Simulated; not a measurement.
# Si: interstitial B, part 2 of 3

What does interstitial B do to the electrons of Si (C2/m host)? The defect is relaxed in a supercell and its densities are compared with the perfect crystal's.

DFT PBE, scalar-relativistic, plane waves, PAW.

## 3. Relaxing the defect cell

Atoms within 3.2 Å of the site are nudged at random by about 0.03 Å, and the nearest get small starting moments, so that symmetry and spin can break.

input.yaml

```yaml
crystal:
  lattice:
    - [-1.0e-06, -7.691861, 0.0]
    - [6.1674, 1.922965, 6.288814]
    - [-7.661131, 1.922965, 6.288814]
  atoms:
    - { symbol: Si, position: [0.218491, 0.492512, 0.381452] }
    - { symbol: Si, position: [0.468491, 0.992512, 0.881452] }
    - { symbol: Si, position: [0.718491, 0.492512, 0.381452] }
    - { symbol: Si, position: [0.968491, 0.992512, 0.881452] }
    - { symbol: Si, position: [0.031509, 0.007488, 0.118548] }
    - { symbol: Si, position: [0.281509, 0.507488, 0.618548] }
    - { symbol: Si, position: [0.531509, 0.007488, 0.118548] }
    - { symbol: Si, position: [0.781509, 0.507488, 0.618548] }
    - { symbol: Si, position: [0.163349, 0.885698, 0.767698] }
    - { symbol: Si, position: [0.663349, 0.885698, 0.767698] }
    - { symbol: Si, position: [0.413349, 0.385698, 0.267698] }
    - { symbol: Si, position: [0.913349, 0.385698, 0.267698] }
    - { symbol: Si, position: [0.086651, 0.614302, 0.732302] }
    - { symbol: Si, position: [0.586651, 0.614302, 0.732302] }
    - { symbol: Si, position: [0.336651, 0.114302, 0.232302] }
    - { symbol: Si, position: [0.836651, 0.114302, 0.232302] }
    - { symbol: Si, position: [0.0148602765, 0.2366228524, 0.815094805] }
    - { symbol: Si, position: [0.514327, 0.241397, 0.815911] }
    - { symbol: Si, position: [0.264327, 0.741397, 0.315911] }
    - { symbol: Si, position: [0.764327, 0.741397, 0.315911] }
    - { symbol: Si, position: [0.23476081, 0.2591335324, 0.6861264336], spin: 0.5 }
    - { symbol: Si, position: [0.7439744129, 0.2573264484, 0.6849024485] }
    - { symbol: Si, position: [0.485673, 0.758603, 0.184089] }
    - { symbol: Si, position: [0.985673, 0.758603, 0.184089] }
    - { symbol: Si, position: [0.1393918857, 0.014596585, 0.5597376002], spin: 0.5 }
    - { symbol: Si, position: [0.6454702962, 0.0176408201, 0.5665518978] }
    - { symbol: Si, position: [0.396394, 0.519898, 0.065679] }
    - { symbol: Si, position: [0.896394, 0.519898, 0.065679] }
    - { symbol: Si, position: [0.103606, 0.480102, 0.934321] }
    - { symbol: Si, position: [0.603606, 0.480102, 0.934321] }
    - { symbol: Si, position: [0.353606, 0.980102, 0.434321] }
    - { symbol: Si, position: [0.8553311361, 0.9832063893, 0.4326708799], spin: 0.5 }
    - { symbol: B, position: [-0.0018813903, 0.1650953172, 0.5858552315], spin: 0.5 }
magnetization:
  spin_polarized: true
basis:
  ecutwfc: 420
  fft_grid_basis: typed
kpoints:
  mp_grid: { grid: [2, 2, 1] }
hamiltonian:
  xc: pbe
  pseudopotentials: { kind: paw }
scf:
  occupations: { method: gaussian, width: 0.05 }
output:
  forces: true
  stress: false
  eigenvalues: false
  bader: false
  write_density: false
  volumetric_format: npy
  populations: true
relax:
  adjacent_minimum: "off"
  max_steps: 30
  f_tol: 0.05
```

Launch:

```console
dft run input.yaml --threads 4 --pin off --max-ram 10240MiB --backend cpu --events-out ev --progress --plain --runs-dir out
```

Log:

```text
settings of this run that can trade accuracy for cost: output.eigenvalues: false. Do not mix this run's numbers with those of runs without the same settings; the input reference describes each key
Warning: RAYON_NUM_THREADS=4 ignored (pool sized by the plan → 4); use --threads N
Engine: dft, x86_64-unknown-linux-gnu
Pseudopotentials: kind: paw
Pseudopotential: Si, paw, valence charge 4, recommended cutoff 420 eV (normal), Si.paw
Pseudopotential: B, paw, valence charge 3, recommended cutoff 420 eV (normal), B.paw
Functional definition: PBE
  parameter kappa = 0.804
  parameter beta = 0.06672455060314922
  exchange = pbe_x(kappa = kappa, mu = beta*pi^2/3)
  correlation = pbe_c(beta = beta)
Crystal: 33 atoms, lattice volume = 668.923 Å³
Basis set: ecut = 420 eV, 13067 PW (Γ), exchange–correlation on 108×128×144 points (8 copies of the dense FFT grid, shifted against one another)
Bands: 100, of which v1, the nominal top of the filled ones, is band 66 counted from 1 (65 counted from 0)
Symmetry: 1 space group operations
Space group: P1 (ITA 1), of the structure as read, at distance tolerance 8.7e-5 Å
Magnetic group: BNS 1.1 (UNI 1), of the structure as read, at distance tolerance 8.7e-5 Å
k-points: 4
Non-local potential: Si, projectors of the file, l = 0: 2, l = 1: 2, l = 2: 2
Non-local potential: B, projectors of the file, l = 0: 2, l = 1: 2, l = 2: 1
PAW form: soft (Blöchl's): semilocal exchange-correlation on the pseudo side does not see the compensation charge
PAW one-centre angular grid: Si, 110 points (default); XC on 64 Gauss nodes
PAW one-centre angular grid: B, 110 points (default); XC on 64 Gauss nodes
Initial density: superposition of atomic densities (chi_scale 0.1, normalization cell)
Starting moments: Σ|m| = 2 μB on 4 of 33 sites
Initial wavefunctions: pseudopotential atomic-orbital guess
Functional: x = pbe(κ = 0.804, μ = 0.2195149727645171), c = pbe(β = 0.06672455060314922)
SCF iter   1: F=—  HF=-20499.339461 eV  |F-HF|=—  |Δ(HF+E_count)|=         —  Δρ=2.45e-2 (↑2.28e-2 ↓2.45e-2)  dr2=1.95e1  dr2_m=9.64e-2  M=0.343 μB ∫|m|=0.553 μB  β_m=0.30  ethr=3.10e-3  ⟨swp⟩=6.6  Hψ=3992  notcnv=0  defer=51
preconditioner: auto → Kerker (q_TF=auto, 2.079 Å⁻¹)  [metal: Δε(μ)=0.034 eV  Ē_g=8.032 eV  σ=0.050 eV  W_gap=0.37  n_scr=106 (ndim 8)  ℏωp=16.4 eV  f_vac=0.000  D(μ)=5.02/eV (n_scr^D=18)]
spin=Collinear: Kerker preconditioning applied to the charge; magnetization (m = ρ↑ − ρ↓) channel mixes plain (no charge-response kernel on spin).
SCF iter   2: F=—  HF=-20497.498989 eV  |F-HF|=—  |Δ(HF+E_count)|=    1.84e0  Δρ=1.83e-2 (↑1.71e-2 ↓1.83e-2)  dr2=1.08e1  dr2_m=5.70e-2  M=0.154 μB ∫|m|=0.403 μB  β_m=0.30  ethr=3.10e-3  ⟨swp⟩=2.5  Hψ=968  notcnv=0  defer=80
SCF iter   3: F=—  HF=-20495.254263 eV  |F-HF|=—  |Δ(HF+E_count)|=    2.24e0  Δρ=4.98e-3 (↑4.98e-3 ↓4.91e-3)  dr2=1.26e0  dr2_m=2.33e-2  M=0.464 μB ∫|m|=0.552 μB  β_m=0.30  ethr=3.10e-3  ⟨swp⟩=3.4  Hψ=1170  notcnv=0  defer=80
SCF iter   4: F=—  HF=-20495.081073 eV  |F-HF|=—  |Δ(HF+E_count)|=   1.73e-1  Δρ=2.65e-3 (↑2.26e-3 ↓2.65e-3)  dr2=2.40e-1  dr2_m=1.83e-2  M=0.147 μB ∫|m|=0.300 μB  β_m=0.30  ethr=9.62e-4  ⟨swp⟩=2.5  Hψ=986  notcnv=0  defer=234
SCF iter   5: F=—  HF=-20495.093248 eV  |F-HF|=—  |Δ(HF+E_count)|=   1.22e-2  Δρ=2.23e-3 (↑2.11e-3 ↓2.23e-3)  dr2=1.12e-1  dr2_m=1.11e-2  M=0.103 μB ∫|m|=0.241 μB  β_m=0.30  ethr=1.83e-4  ⟨swp⟩=1.6  Hψ=728  notcnv=0  defer=234
SCF iter   6: F=—  HF=-20495.156948 eV  |F-HF|=—  |Δ(HF+E_count)|=   6.37e-2  Δρ=1.11e-3 (↑1.05e-3 ↓1.11e-3)  dr2=7.13e-3  dr2_m=6.15e-3  M=0.106 μB ∫|m|=0.206 μB  β_m=0.30  ethr=8.57e-5  ⟨swp⟩=2.2  Hψ=1022  notcnv=0  defer=234
SCF iter   7: F=—  HF=-20495.161962 eV  |F-HF|=—  |Δ(HF+E_count)|=   5.01e-3  Δρ=8.63e-4 (↑8.39e-4 ↓8.63e-4)  dr2=3.43e-3  dr2_m=3.89e-3  M=0.076 μB ∫|m|=0.165 μB  β_m=0.30  ethr=5.44e-6  ⟨swp⟩=2.9  Hψ=1299  notcnv=0  defer=234
SCF iter   8: F=—  HF=-20495.167312 eV  |F-HF|=—  |Δ(HF+E_count)|=   5.35e-3  Δρ=6.74e-4 (↑6.74e-4 ↓6.04e-4)  dr2=6.05e-4  dr2_m=2.42e-3  M=0.058 μB ∫|m|=0.135 μB  β_m=0.30  ethr=2.61e-6  ⟨swp⟩=2.0  Hψ=1091  notcnv=0  defer=234
Mixer restart at iter 8: flushing history
spin-set hold released at iteration 8 (site moments contracting): the magnetisation degrees of freedom join the quasi-Newton model from the next iteration; the mixer history was flushed
SCF iter   9: F=—  HF=-20495.169327 eV  |F-HF|=—  |Δ(HF+E_count)|=   2.02e-3  Δρ=5.23e-4 (↑5.23e-4 ↓4.96e-4)  dr2=3.45e-4  dr2_m=1.54e-3  M=0.044 μB ∫|m|=0.111 μB  β_m=0.65  ethr=4.62e-7  ⟨swp⟩=2.0  Hψ=946  notcnv=0  defer=234
SCF iter  10: F=—  HF=-20495.172863 eV  |F-HF|=—  |Δ(HF+E_count)|=   3.54e-3  Δρ=1.17e-4 (↑1.17e-4 ↓9.14e-5)  dr2=6.90e-5  dr2_m=6.16e-5  M=0.010 μB ∫|m|=0.034 μB  β_m=0.74  ethr=2.63e-7  ⟨swp⟩=3.4  Hψ=1355  notcnv=0  defer=234
SCF iter  11: F=—  HF=-20495.173046 eV  |F-HF|=—  |Δ(HF+E_count)|=   1.84e-4  Δρ=4.48e-5 (↑4.48e-5 ↓4.43e-5)  dr2=2.03e-5  dr2_m=1.11e-5  M=0.004 μB ∫|m|=0.016 μB  β_m=0.87  ethr=4.77e-8  ⟨swp⟩=4.6  Hψ=2410  notcnv=0
SCF iter  12: F=—  HF=-20495.173090 eV  |F-HF|=—  |Δ(HF+E_count)|=   4.38e-5  Δρ=1.24e-5 (↑9.87e-6 ↓1.24e-5)  dr2=2.78e-6  dr2_m=6.40e-7  M=0.001 μB ∫|m|=0.005 μB  β_m=0.94  ethr=1.55e-8  ⟨swp⟩=4.2  Hψ=2203  notcnv=0
SCF iter  13: F=-20495.173094 eV  HF=-20495.173094 eV  |F-HF|=1.30e-7  |Δ(HF+E_count)|=   3.33e-6  Δρ=3.39e-6 (↑3.39e-6 ↓3.11e-6)  dr2=2.37e-7  dr2_m=5.17e-8  M=0.000 μB ∫|m|=0.001 μB  ethr=2.12e-9  ⟨swp⟩=3.6  Hψ=1885  notcnv=0
WARN: the starting moments were not kept: the SCF closed with an absolute magnetisation of 1.3e-3 μB, where they sum to 2 μB in size (4 sites). That is at most 0.1 of that sum. Measured as dr2_m measures the in/out step, that magnetisation stands 3.4e-8 eV from none, at or under the dr2_threshold of 6.3e-5 eV: it is no larger than a step whose dr2_m would equal this threshold. The system may hold no moment; this SCF shows only that its start led to no more than that. To try another start: raise the starting moments (crystal.atoms[].spin, magnetization.per_species, magnetization.initial_magnetization, or on a non-collinear deck that types none of these the spinor_matrix: blocks that start its atoms; where the total moment is fixed, keep their sum and leave initial_magnetization as it is; typed ones take the place of any that the run laid by itself, positive ones on a crystal's lanthanoids without a Hubbard term where scf.initial_density.shell_occupations: [] is typed) or, if the notice of its spin-set hold's release reads "site moments contracting" or "site moments show no strong build", lengthen the hold (scf.mixing.spin_hold: { on: { confirm: 4 } }). Each may lead to a state that holds a moment. A second SCF, from the converged charge density, with the starting moments and any scf.initial_density.shell_occupations laid on it anew, would have followed, and was not run: the deck does not ask for one (magnetization.retry_lost_moments is false, the default). To let it run, set magnetization.retry_lost_moments: true and run the deck again, where that key's refused combinations let it; where memory then withholds it, that run's warning says so.
SCF 1 converged in 13 iterations: F = -20495.173094 eV  dr2 = 2.37e-7
relax step   1: F+E_penalty+E_count = -20495.17309365 eV  Δ(F+E_penalty+E_count) = +0.000e0 eV  max|allowed force component| = 2.026e0 eV/Å  Δτ_max = 0.0000 Å  (13 SCF iters, dr2 threshold 6.25e-5 eV, accepted)
[... from here on, the SCF cycles and remarks between the steps are left out ...]
relax step   2: F+E_penalty+E_count = -20495.67325500 eV  Δ(F+E_penalty+E_count) = -5.002e-1 eV  max|allowed force component| = 9.076e-1 eV/Å  Δτ_max = 0.1092 Å  (6 SCF iters, dr2 threshold 1.00e-4 eV, accepted)
relax step   3: F+E_penalty+E_count = -20495.85041513 eV  Δ(F+E_penalty+E_count) = -1.772e-1 eV  max|allowed force component| = 2.345e-1 eV/Å  Δτ_max = 0.2000 Å  (7 SCF iters, dr2 threshold 5.15e-5 eV, accepted)
relax step   4: F+E_penalty+E_count = -20495.90202656 eV  Δ(F+E_penalty+E_count) = -5.161e-2 eV  max|allowed force component| = 3.253e-1 eV/Å  Δτ_max = 0.0730 Å  (8 SCF iters, dr2 threshold 3.67e-6 eV, accepted)
relax step   5: F+E_penalty+E_count = -20495.94224531 eV  Δ(F+E_penalty+E_count) = -4.022e-2 eV  max|allowed force component| = 3.425e-1 eV/Å  Δτ_max = 0.2000 Å  (8 SCF iters, dr2 threshold 7.06e-6 eV, accepted)
relax step   6: F+E_penalty+E_count = -20495.96213229 eV  Δ(F+E_penalty+E_count) = -1.989e-2 eV  max|allowed force component| = 1.999e-1 eV/Å  Δτ_max = 0.0961 Å  (5 SCF iters, dr2 threshold 1.00e-4 eV, accepted)
relax step   7: F+E_penalty+E_count = -20495.97706223 eV  Δ(F+E_penalty+E_count) = -1.493e-2 eV  max|allowed force component| = 1.122e-1 eV/Å  Δτ_max = 0.0505 Å  (6 SCF iters, dr2 threshold 1.36e-5 eV, accepted)
relax step   8: F+E_penalty+E_count = -20495.98088275 eV  Δ(F+E_penalty+E_count) = -3.821e-3 eV  max|allowed force component| = 6.014e-2 eV/Å  Δτ_max = 0.0385 Å  (7 SCF iters, dr2 threshold 3.97e-6 eV, accepted)
relax step   9: F+E_penalty+E_count = -20495.98173521 eV  Δ(F+E_penalty+E_count) = -8.525e-4 eV  max|allowed force component| = 2.630e-2 eV/Å  Δτ_max = 0.0200 Å  (8 SCF iters, accepted)
SCF converged after 8 iterations
Magnetization: -0.0000 μB (65.5000 up, 65.5000 down)
Absolute magnetization: 0.0000 μB (∫|ρ↑−ρ↓|, with the PAW one-centre terms)
Spin contamination: 0.0000 ħ² per cell (⟨S²⟩ above its minimum at these occupations)
Per-site moments (μB) at R_I (Å): [(7.40921735018732e-9, 0.9608836734521053), (-1.5939912212881248e-8, 0.9643235930323215), (3.884384383090915e-8, 0.9641290743084663), (-1.3604227119795661e-8, 0.9565378955706937), (2.8071041005725265e-8, 0.9610407683034347), (4.3357796571348265e-8, 0.9510179007870967), (-1.7263016141548892e-8, 0.9620951391718093), (1.7434827084386052e-8, 0.9641290743084663), (2.1945852108322358e-8, 0.9587452328572427), (2.4845422484056318e-8, 0.9728914753483757), (1.9301406565424034e-9, 0.9803990931882166), (6.565419681765003e-9, 0.9737333734718022), (-4.719099393879488e-8, 0.9587452328572427), (5.454489568058723e-9, 0.9664389863930403), (1.4538008663716543e-8, 0.980846713759229), (5.444099569029694e-8, 0.9620951391718093), (8.288145703147986e-8, 0.8819658490177334), (1.2150312531846462e-7, 0.9537953557879568), (-3.1548267744139496e-8, 0.9576321574142712), (3.7878261853462844e-8, 0.9677608745018973), (-3.038512819484561e-7, 0.7937070657302874), (-1.1052205998915273e-7, 0.9531483119103578), (2.1590669195620868e-8, 0.9594505137065897), (-2.4273640594023766e-9, 0.9610938729905896), (-4.897339080919602e-8, 0.8072579584058813), (2.421701904937242e-8, 0.9531483119103578), (2.5180774094335e-9, 0.963483770281081), (-8.330446618092639e-10, 0.9682352967817126), (-9.859662615033378e-8, 0.9694564182673245), (-5.235428113075555e-8, 0.963483770281081), (5.511391747337387e-8, 0.9562545338993746), (-7.031218484798648e-8, 0.824683333843813), (5.425007366501778e-7, 0.7937070657302874)]
Free energy (F): -20495.981735 eV
Harris-Foulkes:  -20495.981735 eV  (|F-HF|=1.09e-10)
Internal energy: -20495.980357 eV  (E = F + TS)
E sigma→0 (E₀):  -20495.981046 eV
Entropy (-TS):   -0.001378 eV (-0.042 meV/atom)
Fermi energy:    6.327853 eV
--- Per-component energies (eV) ---
  E_band       = 112.446788
  E_kinetic    = 1340.004702
  E_local      = -1187.178557  (includes V_loc(G=0)·N_el)
  E_nonlocal   = 841.089457
  E_hartree    = 365.992406
  E_xc         = -1796.848259
  E_vxc        = -1532.184434  (∫ρ·V_xc dr)
  E_paw        = -16486.948279  (= ΣΔE_a)
  E_vpaw       = -81.269298  (= ΣTr[D̂ρ^β])
  E_aug_tail   = 0.000192  (compensation charges beyond the density's cutoff)
  E_ewald      = -3572.092020
  E_smearing   = -0.001378  (= −TS)
  E_closure    = -0.000000  (closes the sum)
  Σ components = -20495.981735   (vs F -20495.981735, Δ=0.00e0)
--- Forces (eV/Å), atoms counted from 1 ---
  atom   1  Si    -0.00533772     0.00099964    -0.00353761
  atom   2  Si     0.01229168     0.00641640    -0.00045567
  atom   3  Si    -0.00078737    -0.00432086    -0.00612593
  atom   4  Si     0.00495457    -0.00192440    -0.00160662
  atom   5  Si    -0.00643434     0.00948951     0.00766665
  atom   6  Si     0.00760535    -0.00060217     0.00330118
  atom   7  Si    -0.00492603    -0.01230786     0.01287162
  atom   8  Si     0.00181455    -0.00516963     0.00204857
  atom   9  Si     0.00254029     0.00200110     0.00163608
  atom  10  Si     0.00386124    -0.00907295     0.00530369
  atom  11  Si    -0.00685778     0.00241945     0.00507891
  atom  12  Si    -0.00295639     0.00287051     0.00216231
  atom  13  Si     0.01067698    -0.00191025    -0.00130026
  atom  14  Si    -0.01013423    -0.00032571    -0.00278598
  atom  15  Si    -0.00031529    -0.00085999     0.00320125
  atom  16  Si     0.01287603     0.00418814    -0.01022195
  atom  17  Si     0.00565707    -0.00438565    -0.02630344
  atom  18  Si     0.00053161     0.00042877    -0.00393530
  atom  19  Si    -0.00066960    -0.00123395    -0.00839534
  atom  20  Si     0.00214187    -0.00655452    -0.00321025
  atom  21  Si    -0.00412131     0.00191292     0.00052675
  atom  22  Si    -0.01318950     0.02054729     0.00626622
  atom  23  Si     0.00559366    -0.00605419    -0.00322941
  atom  24  Si     0.00224583     0.00562246    -0.00589356
  atom  25  Si     0.00437825     0.01722257    -0.00994834
  atom  26  Si     0.01142091    -0.00448609     0.00415496
  atom  27  Si    -0.00609606    -0.00559315    -0.00091947
  atom  28  Si    -0.00107209    -0.00186386     0.00510384
  atom  29  Si     0.00472380     0.00659298     0.01796128
  atom  30  Si    -0.00010945     0.00345286    -0.00323862
  atom  31  Si     0.00172240     0.00709653     0.01291975
  atom  32  Si    -0.02041081    -0.00177963     0.01654052
  atom  33  B     -0.01162113    -0.02281871    -0.01563907
  max |Σ_I F_I| component: 3.24e-6 eV/Å
--- Relaxed structure (9 steps of the walk, 9 accepted, 0 SCFs on fresh bases) ---
  F+E_penalty+E_count = -20495.98173521 eV   max|allowed force component| = 2.630e-2 eV/Å
  atoms:
    - { symbol: Si, position: [0.2172929433981042, 0.49674305225906634, 0.3797208543670377] }
    - { symbol: Si, position: [0.4668669111797038, 0.9873155817333088, 0.8849415197661367] }
    - { symbol: Si, position: [0.7218589671652882, 0.5022502295265975, 0.38346586724336285] }
    - { symbol: Si, position: [0.9708234081741178, 0.9894788503770142, 0.8836743894243106] }
    - { symbol: Si, position: [0.030163660403396554, 0.012565719276254834, 0.11961080741828962] }
    - { symbol: Si, position: [0.2937061398963569, 0.5283567373996494, 0.6163159252236081] }
    - { symbol: Si, position: [0.5279428695784458, 0.01230051877197947, 0.12169383679604708] }
    - { symbol: Si, position: [0.7811203283497614, 0.5033100902281944, 0.6193571573380292] }
    - { symbol: Si, position: [0.16360654683818004, 0.8644180972094265, 0.7882051691864596] }
    - { symbol: Si, position: [0.6674841189325791, 0.8868915371434158, 0.7701206022801966] }
    - { symbol: Si, position: [0.4165769737541684, 0.39055261190294804, 0.27088782168709263] }
    - { symbol: Si, position: [0.9120263149707454, 0.3932237778285134, 0.2658208369906896] }
    - { symbol: Si, position: [0.08547700693256186, 0.6019738241688113, 0.7357775506454883] }
    - { symbol: Si, position: [0.5943087245374723, 0.6186204581590484, 0.7342075112493209] }
    - { symbol: Si, position: [0.33276354330292224, 0.11900954853366698, 0.23801366409299696] }
    - { symbol: Si, position: [0.829032650172402, 0.12543681701461126, 0.22220389559281103] }
    - { symbol: Si, position: [0.004864064843500243, 0.22221128341303026, 0.791053457825461] }
    - { symbol: Si, position: [0.4975716817759891, 0.23377502431798663, 0.8141975053332116] }
    - { symbol: Si, position: [0.2678851985869025, 0.7419865457088022, 0.3090841709485298] }
    - { symbol: Si, position: [0.785913664113551, 0.7573888719270455, 0.3266969396158492] }
    - { symbol: Si, position: [0.25310947915287435, 0.27572617031172686, 0.6598484959273827] }
    - { symbol: Si, position: [0.7184504637863942, 0.2542474769776806, 0.6837679550853724] }
    - { symbol: Si, position: [0.5010064368361768, 0.7638734379490751, 0.18939675217154903] }
    - { symbol: Si, position: [0.9891196656921628, 0.7603080720726975, 0.18003074409133216] }
    - { symbol: Si, position: [0.14242863110430734, -0.020486051615055068, 0.5844771598809704] }
    - { symbol: Si, position: [0.6277302975894149, 0.015639969054142944, 0.5664149830400048] }
    - { symbol: Si, position: [0.3998759562725108, 0.5206061981590075, 0.06773121717036254] }
    - { symbol: Si, position: [0.8959609147357454, 0.5157539631253821, 0.05980394994363722] }
    - { symbol: Si, position: [0.10531869181117029, 0.4632377098729971, 0.9276701059451926] }
    - { symbol: Si, position: [0.599683268576505, 0.47736658789298303, 0.9304231748610383] }
    - { symbol: Si, position: [0.33742461295053394, 0.9766308816038307, 0.43454230896540924] }
    - { symbol: Si, position: [0.84579464702379, 1.0182471837382574, 0.4319712515331543] }
    - { symbol: B, position: [0.016651644662266207, 0.1461601687579036, 0.5900437148596676] }
--- Löwdin populations: 33 sites ---
  site symbol       q [e]    m [muB]
     0     Si      3.9509     0.0000
     1     Si      3.9471    -0.0000
     2     Si      3.9533     0.0000
     3     Si      3.9503    -0.0000
     4     Si      3.9700     0.0000
     5     Si      3.9760     0.0000
     6     Si      3.9703    -0.0000
     7     Si      3.9543     0.0000
     8     Si      3.9883    -0.0000
     9     Si      3.9437     0.0000
    10     Si      3.9494     0.0000
    11     Si      3.9343     0.0000
    12     Si      3.9435    -0.0000
    13     Si      3.9441     0.0000
    14     Si      3.9383     0.0000
    15     Si      3.9553     0.0000
    16     Si      3.8130     0.0000
    17     Si      3.9960     0.0000
    18     Si      3.9807    -0.0000
    19     Si      4.0048     0.0000
    20     Si      3.7276    -0.0000
    21     Si      3.9611    -0.0000
    22     Si      3.9554     0.0000
    23     Si      3.9590     0.0000
    24     Si      3.6504    -0.0000
    25     Si      3.9204     0.0000
    26     Si      3.9599     0.0000
    27     Si      3.9559    -0.0000
    28     Si      3.9566    -0.0000
    29     Si      3.9449    -0.0000
    30     Si      3.9705     0.0000
    31     Si      3.7682    -0.0000
    32      B      3.7650     0.0000
  spilling = 0.011003 (of n_electrons = 131.000000)
settings of this run that can trade accuracy for cost: output.eigenvalues: false. Do not mix this run's numbers with those of runs without the same settings; the input reference describes each key
```

It took 22 s on 4 threads of AMD EPYC 9R45 (Zen 5), shared host; peak memory 2 GiB.

| step | energy from step 1 (eV) | largest force component (eV/Å) |
| --- | --- | --- |
| 1 | 0.000 | 2.026 |
| 2 | -0.500 | 0.908 |
| 3 | -0.677 | 0.235 |
| 4 | -0.729 | 0.325 |
| 5 | -0.769 | 0.342 |
| 6 | -0.789 | 0.200 |
| 7 | -0.804 | 0.112 |
| 8 | -0.808 | 0.060 |
| 9 | -0.809 | 0.026 |

(Part 2 of 3 ends here.)
